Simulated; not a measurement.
**ScCl: a listed cell, distorted in several ways**

Aim: see how energy, forces, stress and gap of ScCl answer to moves of single atoms, distortions that keep the symmetry, other functionals. Nothing is relaxed unless a step says so.

Method: DFT PBEsol, scalar-relativistic, plane waves, PAW.

1 further run of the same task is left out (set aside as unsound or not needed).

## (1) Starting point

It takes space group R-3m (No. 166, trigonal). The conventional cell has a = 3.473 Å, b = 3.473 Å, c = 26.710 Å, α = 90.00°, β = 90.00°, γ = 120.00°. Around Sc (site symmetry 3m) lie 3 Cl at 2.59 Å. Around Cl (site symmetry 3m) lie 3 Sc at 2.59 Å.

Coordinates:

```
CELL_PARAMETERS angstrom
1.73650 1.00257 8.90333
-1.73650 1.00257 8.90333
0.00000 -2.00514 8.90333
ATOMIC_POSITIONS crystal
Sc 0.21370 0.21370 0.21370
Sc 0.78630 0.78630 0.78630
Cl 0.39140 0.39140 0.39140
Cl 0.60860 0.60860 0.60860
```

The structure comes from the Crystallography Open Database.

## (2) A change within the space group

Against the listed cell: strain xx, yy, zz, yz, xz, xy = -1.5, -1.5, +4.5, +0.0, +0.0, +0.0 %; atoms moved by 0.10 Å root mean square, at most 0.14 Å.

The input, input.yaml:

```yaml
crystal:
  lattice:
    - [1.7110089848, 0.9878514979, 9.3068289156]
    - [-1.7110089848, 0.9878514979, 9.3068289156]
    - [0.0, -1.975702996, 9.3068289156]
  atoms:
    - { symbol: Sc, position: [0.2134244927, 0.2134244927, 0.2134244927] }
    - { symbol: Sc, position: [0.7865755073, 0.7865755073, 0.7865755073] }
    - { symbol: Cl, position: [0.3861124738, 0.3861124738, 0.3861124738] }
    - { symbol: Cl, position: [0.6138875262, 0.6138875262, 0.6138875262] }
basis:
  ecutwfc: 420
kpoints:
  mp_grid: { grid: [15, 15, 15] }
hamiltonian:
  xc: pbesol
scf:
  occupations: { method: gaussian, width: 0.1 }
output:
  forces: true
  stress: true
  eigenvalues: true
```

Command:

```
dft run input.yaml --threads 1 --pin off --max-ram 1331MiB --backend cpu --events-out ev --progress --plain --runs-dir out
```

Output (excerpt; [...] marks lines left out):

```text
Warning: RAYON_NUM_THREADS=1 ignored (pool sized by the plan → 1); use --threads N
[...]
Pseudopotentials: kind: paw
Pseudopotential: Sc, paw, valence charge 11, recommended cutoff 420 eV (normal), Sc.paw
Pseudopotential: Cl, paw, valence charge 7, recommended cutoff 420 eV (normal), Cl.paw
Functional definition: PBEsol
[...]
Crystal: 4 atoms, lattice volume = 94.384 Å³
Basis set: ecut = 420 eV, 1825 PW (Γ), FFT grids on a1−a3, a2−a3, a3, exchange–correlation on 48×48×128 points (8 copies of the dense FFT grid, shifted against one another)
Bands: 22, of which v1, the nominal top of the filled ones, is band 18 counted from 1 (17 counted from 0)
Symmetry: 12 space group operations
Space group: R-3m (ITA 166), of the structure as read, at distance tolerance 4.6e-5 Å
k-points: 344 of 3375
[...]
SCF iter   1: F=—  HF=-6349.696192 eV  |F-HF|=—  |Δ(HF+E_count)|=         —  Δρ=5.96e-3  dr2=7.60e-2  ethr=1.77e-3  ⟨swp⟩=4.3  Hψ=32088  notcnv=0
[...]
SCF iter   7: F=-6349.681124 eV  HF=-6349.681124 eV  |F-HF|=4.73e-8  |Δ(HF+E_count)|=   7.23e-8  Δρ=9.27e-6  dr2=9.35e-8  ethr=2.78e-10  ⟨swp⟩=3.4  Hψ=32015  notcnv=0
[...]
SCF converged after 7 iterations
Free energy (F): -6349.681124 eV
[...]
E sigma→0 (E₀):  -6349.658354 eV
Entropy (-TS):   -0.045540 eV (-11.385 meV/atom)
Fermi energy:    6.814417 eV
[...]
--- Forces (eV/Å), atoms counted from 1 ---
  atom   1  Sc     0.00000000    -0.00000000     1.18399714
  atom   2  Sc     0.00000000     0.00000000    -1.18399714
  atom   3  Cl     0.00000000    -0.00000000     1.56771164
  atom   4  Cl     0.00000000     0.00000000    -1.56771164
[...]
--- Stress (GPa, compression-positive) ---
       -2.838011       0.000000       0.000000
        0.000000      -2.838011       0.000000
        0.000000       0.000000     -10.317022
  P = ⅓ Tr σ = -5.3310 GPa (-53.310 kbar)
--- Band table (eV; the first three rows and the last of 344) ---
  k-point 0: bands = ["-42.7564", "-42.7287", "-21.4932", "-21.3755", "-21.3755", "-21.3465", "-21.3465", "-21.3183", "-9.1736", "-8.9071", "1.1737", "2.5181", "4.3232", "4.3232", "4.3756", "4.4444", "4.4444", "6.6778", "8.1862", "8.3052", "8.3052", "8.5899"]
[...]
```

It took 17 s on 1 thread of an x86-64 CPU, shared host; peak memory 0.8 GiB.

## (3) A distortion that keeps the symmetry

The change: strain xx, yy, zz, yz, xz, xy = -0.7, -0.7, +5.3, +0.0, +0.0, +0.0 %; atoms moved by 0.06 Å root mean square, at most 0.08 Å.

The input, input.yaml:

```yaml
crystal:
  lattice:
    - [1.7246405162, 0.9957216663, 9.3767200561]
    - [-1.7246405162, 0.9957216663, 9.3767200561]
    - [0.0, -1.9914433326, 9.3767200561]
  atoms:
    - { symbol: Sc, position: [0.2108316097, 0.2108316097, 0.2108316097] }
    - { symbol: Sc, position: [0.7891683903, 0.7891683903, 0.7891683903] }
    - { symbol: Cl, position: [0.3927654738, 0.3927654738, 0.3927654738] }
    - { symbol: Cl, position: [0.6072345262, 0.6072345262, 0.6072345262] }
basis:
  ecutwfc: 420
kpoints:
  mp_grid: { grid: [15, 15, 15] }
hamiltonian:
  xc: pbesol
scf:
  occupations: { method: gaussian, width: 0.1 }
output:
  forces: true
  stress: true
  eigenvalues: true
```

Command:

```
dft run input.yaml --threads 1 --pin off --max-ram 1331MiB --backend cpu --events-out ev --progress --plain --runs-dir out
```

Output (excerpt; [...] marks lines left out):

```text
Warning: RAYON_NUM_THREADS=1 ignored (pool sized by the plan → 1); use --threads N
[...]
[... 4 set-up lines as earlier in the session ...]
[...]
Crystal: 4 atoms, lattice volume = 96.614 Å³
Basis set: ecut = 420 eV, 1879 PW (Γ), FFT grids on a1−a3, a2−a3, a3, exchange–correlation on 48×48×144 points (8 copies of the dense FFT grid, shifted against one another)
Bands: 22, of which v1, the nominal top of the filled ones, is band 18 counted from 1 (17 counted from 0)
[... 2 set-up lines as earlier in the session ...]
k-points: 344 of 3375
[...]
SCF iter   1: F=—  HF=-6349.935911 eV  |F-HF|=—  |Δ(HF+E_count)|=         —  Δρ=4.88e-3  dr2=4.44e-2  ethr=1.77e-3  ⟨swp⟩=4.0  Hψ=32997  notcnv=0
[...]
SCF iter   8: F=-6349.927163 eV  HF=-6349.927163 eV  |F-HF|=1.91e-8  |Δ(HF+E_count)|=   1.44e-7  Δρ=1.01e-5  dr2=3.47e-8  ethr=2.78e-10  ⟨swp⟩=5.1  Hψ=29979  notcnv=0
[...]
SCF converged after 8 iterations
Free energy (F): -6349.927163 eV
[...]
E sigma→0 (E₀):  -6349.899231 eV
Entropy (-TS):   -0.055864 eV (-13.966 meV/atom)
Fermi energy:    6.612390 eV
[...]
--- Forces (eV/Å), atoms counted from 1 ---
  atom   1  Sc    -0.00000000     0.00000000     1.16309625
  atom   2  Sc    -0.00000000    -0.00000000    -1.16309625
  atom   3  Cl     0.00000000     0.00000000     0.99825568
  atom   4  Cl    -0.00000000    -0.00000000    -0.99825568
[...]
--- Stress (GPa, compression-positive) ---
       -2.620413       0.000000       0.000000
        0.000000      -2.620413       0.000000
        0.000000       0.000000      -5.093707
  P = ⅓ Tr σ = -3.4448 GPa (-34.448 kbar)
--- Band table (eV; the first three rows and the last of 344) ---
[... band rows left out ...]
[...]
```

Run time: 18 s. Hardware: 1 thread of an x86-64 CPU, shared host; peak memory 0.82 GiB.

## (4) A change within the space group

Against the listed cell: strain xx, yy, zz, yz, xz, xy = -2.9, -2.9, +0.1, +0.0, +0.0, +0.0 %; atoms moved by 0.06 Å root mean square, at most 0.08 Å.

The input, input.yaml:

```yaml
crystal:
  lattice:
    - [1.6865937833, 0.9737553748, 8.9145481958]
    - [-1.6865937833, 0.9737553748, 8.9145481958]
    - [0.0, -1.9475107497, 8.9145481958]
  atoms:
    - { symbol: Sc, position: [0.2167300335, 0.2167300335, 0.2167300335] }
    - { symbol: Sc, position: [0.7832699665, 0.7832699665, 0.7832699665] }
    - { symbol: Cl, position: [0.3904454959, 0.3904454959, 0.3904454959] }
    - { symbol: Cl, position: [0.6095545041, 0.6095545041, 0.6095545041] }
basis:
  ecutwfc: 420
kpoints:
  mp_grid: { grid: [15, 15, 15] }
hamiltonian:
  xc: pbesol
scf:
  occupations: { method: gaussian, width: 0.1 }
output:
  forces: true
  stress: true
  eigenvalues: true
```

Command:

```
dft run input.yaml --threads 1 --pin off --max-ram 1331MiB --backend cpu --events-out ev --progress --plain --runs-dir out
```

Output (excerpt; [...] marks lines left out):

```text
Warning: RAYON_NUM_THREADS=1 ignored (pool sized by the plan → 1); use --threads N
[...]
[... 4 set-up lines as earlier in the session ...]
[...]
Crystal: 4 atoms, lattice volume = 87.844 Å³
Basis set: ecut = 420 eV, 1733 PW (Γ), FFT grids on a1−a3, a2−a3, a3, exchange–correlation on 48×48×128 points (8 copies of the dense FFT grid, shifted against one another)
Bands: 22, of which v1, the nominal top of the filled ones, is band 18 counted from 1 (17 counted from 0)
[... 1 set-up line as earlier in the session ...]
Space group: R-3m (ITA 166), of the structure as read, at distance tolerance 4.4e-5 Å
k-points: 344 of 3375
[...]
SCF iter   1: F=—  HF=-6350.032245 eV  |F-HF|=—  |Δ(HF+E_count)|=         —  Δρ=4.86e-3  dr2=2.86e-2  ethr=1.77e-3  ⟨swp⟩=4.2  Hψ=33352  notcnv=0
[...]
SCF iter   8: F=-6350.025445 eV  HF=-6350.025445 eV  |F-HF|=2.44e-9  |Δ(HF+E_count)|=   5.51e-8  Δρ=4.93e-6  dr2=1.65e-8  ethr=2.78e-10  ⟨swp⟩=5.1  Hψ=31168  notcnv=0
[...]
SCF converged after 8 iterations
Free energy (F): -6350.025445 eV
[...]
E sigma→0 (E₀):  -6350.001070 eV
Entropy (-TS):   -0.048751 eV (-12.188 meV/atom)
Fermi energy:    8.169145 eV
[...]
--- Forces (eV/Å), atoms counted from 1 ---
  atom   1  Sc     0.00000000     0.00000000    -0.79230677
  atom   2  Sc    -0.00000000    -0.00000000     0.79230677
  atom   3  Cl     0.00000000     0.00000000    -0.26834030
  atom   4  Cl     0.00000000    -0.00000000     0.26834030
[...]
--- Stress (GPa, compression-positive) ---
        3.023027       0.000000      -0.000000
        0.000000       3.023027       0.000000
        0.000000       0.000000      -0.049876
  P = ⅓ Tr σ = 1.9987 GPa (19.987 kbar)
--- Band table (eV; the first three rows and the last of 344) ---
[... band rows left out ...]
[...]
```

Run time: 18 s. Hardware: 1 thread of an x86-64 CPU, shared host; peak memory 0.78 GiB.

## (5) A single atom displaced

What differs from the listed cell: atom 4 (Cl) moved by 0.04 Å.

The input, input.yaml:

```yaml
crystal:
  lattice:
    - [1.7365008168, 1.002569214, 8.90333]
    - [-1.7365008168, 1.002569214, 8.90333]
    - [0.0, -2.0051384281, 8.90333]
  atoms:
    - { symbol: Sc, position: [0.2137, 0.2137, 0.2137] }
    - { symbol: Sc, position: [0.7863, 0.7863, 0.7863] }
    - { symbol: Cl, position: [0.3914, 0.3914, 0.3914] }
    - { symbol: Cl, position: [0.6215570915, 0.5956429085, 0.6086] }
basis:
  ecutwfc: 420
kpoints:
  mp_grid: { grid: [12, 12, 12] }
hamiltonian:
  xc: pbesol
scf:
  occupations: { method: gaussian, width: 0.1 }
output:
  forces: true
  stress: true
  eigenvalues: true
```

Command:

```
dft run input.yaml --threads 1 --pin off --max-ram 1331MiB --backend cpu --events-out ev --progress --plain --runs-dir out
```

Output (excerpt; [...] marks lines left out):

```text
Warning: RAYON_NUM_THREADS=1 ignored (pool sized by the plan → 1); use --threads N
[...]
[... 4 set-up lines as earlier in the session ...]
[...]
Crystal: 4 atoms, lattice volume = 93.002 Å³
Basis set: ecut = 420 eV, 1805 PW (Γ), FFT grids on a1−a3, a2−a3, a3, exchange–correlation on 48×48×128 points (8 copies of the dense FFT grid, shifted against one another)
Bands: 22, of which v1, the nominal top of the filled ones, is band 18 counted from 1 (17 counted from 0)
Symmetry: 1 space group operations
Space group: P1 (ITA 1), of the structure as read, at distance tolerance 4.5e-5 Å
k-points: 868 of 1728 (time reversal used)
[...]
SCF iter   1: F=—  HF=-6350.084885 eV  |F-HF|=—  |Δ(HF+E_count)|=         —  Δρ=4.42e-3  dr2=2.99e-2  ethr=1.77e-3  ⟨swp⟩=4.2  Hψ=83140  notcnv=0
[...]
SCF iter   8: F=-6350.078640 eV  HF=-6350.078640 eV  |F-HF|=4.62e-10  |Δ(HF+E_count)|=   3.13e-8  Δρ=5.04e-6  dr2=1.24e-8  ethr=2.78e-10  ⟨swp⟩=5.1  Hψ=76652  notcnv=0
[...]
SCF converged after 8 iterations
Free energy (F): -6350.078640 eV
[...]
E sigma→0 (E₀):  -6350.052132 eV
Entropy (-TS):   -0.053016 eV (-13.254 meV/atom)
Fermi energy:    7.358186 eV
[...]
--- Forces (eV/Å), atoms counted from 1 ---
  atom   1  Sc     0.09543275     0.00506370     0.38123703
  atom   2  Sc     0.00289567     0.00020474    -0.38824463
  atom   3  Cl    -0.00005481     0.00006426     0.38622258
  atom   4  Cl    -0.09827210    -0.00533338    -0.37924716
[...]
--- Stress (GPa, compression-positive) ---
       -1.644079       0.153205      -0.260157
        0.153205      -1.649745      -0.015335
       -0.260157      -0.015335      -1.544056
  P = ⅓ Tr σ = -1.6126 GPa (-16.126 kbar)
--- Band table (eV; the first three rows and the last of 868) ---
[... band rows left out ...]
[...]
```

It took 71 s on 1 thread of an x86-64 CPU, shared host; peak memory 1.3 GiB.

## (6) Functional and cell changed: LDA

Against the listed cell: strain xx, yy, zz, yz, xz, xy = +0.6, +0.6, +2.1, +0.0, +0.0, +0.0 %; atoms moved by 0.15 Å root mean square, at most 0.21 Å.

The input, input.yaml:

```yaml
crystal:
  lattice:
    - [1.7467809016, 1.0085044237, 9.0895876636]
    - [-1.7467809016, 1.0085044237, 9.0895876636]
    - [0.0, -2.0170088476, 9.0895876636]
  atoms:
    - { symbol: Sc, position: [0.2122549406, 0.2122549406, 0.2122549406] }
    - { symbol: Sc, position: [0.7877450594, 0.7877450594, 0.7877450594] }
    - { symbol: Cl, position: [0.3835905226, 0.3835905226, 0.3835905226] }
    - { symbol: Cl, position: [0.6164094774, 0.6164094774, 0.6164094774] }
basis:
  ecutwfc: 420
kpoints:
  mp_grid: { grid: [15, 15, 15] }
hamiltonian:
  xc: lda
scf:
  occupations: { method: gaussian, width: 0.1 }
output:
  forces: true
  stress: true
  eigenvalues: true
```

Command:

```
dft run input.yaml --threads 1 --pin off --max-ram 1331MiB --backend cpu --events-out ev --progress --plain --runs-dir out
```

Output (excerpt; [...] marks lines left out):

```text
Warning: RAYON_NUM_THREADS=1 ignored (pool sized by the plan → 1); use --threads N
[...]
[... 3 set-up lines as earlier in the session ...]
Functional definition: SPW92
[...]
Crystal: 4 atoms, lattice volume = 96.075 Å³
Basis set: ecut = 420 eV, 1885 PW (Γ), FFT grids on a1−a3, a2−a3, a3
Bands: 22, of which v1, the nominal top of the filled ones, is band 18 counted from 1 (17 counted from 0)
[... 2 set-up lines as earlier in the session ...]
k-points: 344 of 3375
[...]
SCF iter   1: F=—  HF=-6271.135110 eV  |F-HF|=—  |Δ(HF+E_count)|=         —  Δρ=7.80e-3  dr2=1.10e-1  ethr=1.77e-3  ⟨swp⟩=4.3  Hψ=30710  notcnv=0
[...]
SCF iter   8: F=-6271.113953 eV  HF=-6271.113953 eV  |F-HF|=4.47e-9  |Δ(HF+E_count)|=   7.36e-9  Δρ=6.54e-6  dr2=2.82e-8  ethr=2.78e-10  ⟨swp⟩=5.2  Hψ=30461  notcnv=0
[...]
SCF converged after 8 iterations
Free energy (F): -6271.113953 eV
[...]
E sigma→0 (E₀):  -6271.088553 eV
Entropy (-TS):   -0.050800 eV (-12.700 meV/atom)
Fermi energy:    6.284024 eV
[...]
--- Forces (eV/Å), atoms counted from 1 ---
  atom   1  Sc     0.00000000    -0.00000000     1.92495108
  atom   2  Sc     0.00000000     0.00000000    -1.92495108
  atom   3  Cl     0.00000000    -0.00000000     2.02930699
  atom   4  Cl     0.00000000     0.00000000    -2.02930699
[...]
--- Stress (GPa, compression-positive) ---
       -6.889840       0.000000      -0.000000
        0.000000      -6.889840       0.000000
       -0.000000       0.000000     -12.690765
  P = ⅓ Tr σ = -8.8235 GPa (-88.235 kbar)
--- Band table (eV; the first three rows and the last of 344) ---
  k-point 0: bands = ["-43.0076", "-42.9698", "-21.9255", "-21.8306", "-21.8306", "-21.7883", "-21.7883", "-21.7191", "-9.2635", "-8.8727", "0.9316", "2.5240", "3.9756", "4.0494", "4.0494", "4.2431", "4.2431", "6.2117", "7.6671", "7.6671", "7.9131", "7.9267"]
[...]
```

It took 19 s on 1 thread of an x86-64 CPU, shared host; peak memory 0.79 GiB.

## (7) A change within the space group

The change: strain xx, yy, zz, yz, xz, xy = -5.1, -5.1, +0.9, +0.0, +0.0, +0.0 %; atoms moved by 0.15 Å root mean square, at most 0.21 Å.

The input, input.yaml:

```yaml
crystal:
  lattice:
    - [1.6475225149, 0.9511975675, 8.9813231708]
    - [-1.6475225149, 0.9511975675, 8.9813231708]
    - [0.0, -1.902395135, 8.9813231708]
  atoms:
    - { symbol: Sc, position: [0.2057916467, 0.2057916467, 0.2057916467] }
    - { symbol: Sc, position: [0.7942083533, 0.7942083533, 0.7942083533] }
    - { symbol: Cl, position: [0.392130809, 0.392130809, 0.392130809] }
    - { symbol: Cl, position: [0.607869191, 0.607869191, 0.607869191] }
basis:
  ecutwfc: 420
kpoints:
  mp_grid: { grid: [15, 15, 15] }
hamiltonian:
  xc: pbesol
scf:
  occupations: { method: gaussian, width: 0.1 }
output:
  forces: true
  stress: true
  eigenvalues: true
```

Command:

```
dft run input.yaml --threads 1 --pin off --max-ram 1331MiB --backend cpu --events-out ev --progress --plain --runs-dir out
```

Output (excerpt; [...] marks lines left out):

```text
Warning: RAYON_NUM_THREADS=1 ignored (pool sized by the plan → 1); use --threads N
[...]
[... 4 set-up lines as earlier in the session ...]
[...]
Crystal: 4 atoms, lattice volume = 84.449 Å³
Basis set: ecut = 420 eV, 1687 PW (Γ), FFT grids on a1−a3, a2−a3, a3, exchange–correlation on 48×48×128 points (8 copies of the dense FFT grid, shifted against one another)
Bands: 22, of which v1, the nominal top of the filled ones, is band 18 counted from 1 (17 counted from 0)
[... 2 set-up lines as earlier in the session ...]
k-points: 344 of 3375
[...]
SCF iter   1: F=—  HF=-6349.289139 eV  |F-HF|=—  |Δ(HF+E_count)|=         —  Δρ=7.47e-3  dr2=1.02e-1  ethr=1.77e-3  ⟨swp⟩=4.2  Hψ=33678  notcnv=0
[...]
SCF iter   8: F=-6349.272291 eV  HF=-6349.272291 eV  |F-HF|=3.87e-9  |Δ(HF+E_count)|=   1.40e-8  Δρ=4.69e-6  dr2=7.91e-9  ethr=2.78e-10  ⟨swp⟩=5.0  Hψ=29449  notcnv=0
[...]
SCF converged after 8 iterations
Free energy (F): -6349.272291 eV
[...]
E sigma→0 (E₀):  -6349.254778 eV
Entropy (-TS):   -0.035027 eV (-8.757 meV/atom)
Fermi energy:    7.585730 eV
[...]
--- Forces (eV/Å), atoms counted from 1 ---
  atom   1  Sc     0.00000000    -0.00000000     3.72378728
  atom   2  Sc    -0.00000000     0.00000000    -3.72378728
  atom   3  Cl     0.00000000    -0.00000000     1.24364098
  atom   4  Cl    -0.00000000     0.00000000    -1.24364098
[...]
--- Stress (GPa, compression-positive) ---
        3.604724       0.000000       0.000000
        0.000000       3.604724      -0.000000
        0.000000      -0.000000       1.772572
  P = ⅓ Tr σ = 2.9940 GPa (29.940 kbar)
--- Band table (eV; the first three rows and the last of 344) ---
[... band rows left out ...]
[...]
```

It took 17 s on 1 thread of an x86-64 CPU, shared host; peak memory 0.76 GiB.

## (8) Summary of results

| step | case | energy (meV/atom) | pressure (GPa) | largest force (eV/Å) | gap on the mesh (eV) |
| --- | --- | --- | --- | --- | --- |
| 2 | a change within the space group | +0.0 | -5.3 | 1.57 | 0.00 |
| 3 | a distortion that keeps the symmetry | -60.2 | -3.4 | 1.16 | 0.00 |
| 4 | a change within the space group | -85.7 | 2.0 | 0.79 | 0.00 |
| 5 | a single atom displaced | -98.4* | -1.6 | 0.39 | 0.00 |
| 6 | functional and cell changed: LDA | n/a | -8.8 | 2.03 | 0.00 |
| 7 | a change within the space group | +100.9 | 3.0 | 3.72 | 0.00 |

Energies are counted from step 2, with the smearing taken to zero; a star marks another k mesh, which can shift energies by itself, so starred rows don't rank against the others. Other atoms or functionals have another zero of energy (n/a). A gap of 0.00 means none on the mesh at this level.

What this shows: Among the distorted cells of the listed formula and level the largest force, 3.72 eV/Å, comes in step 7, shared by 2 atoms. The distorted cells of the listed formula and level show no gap on the mesh.
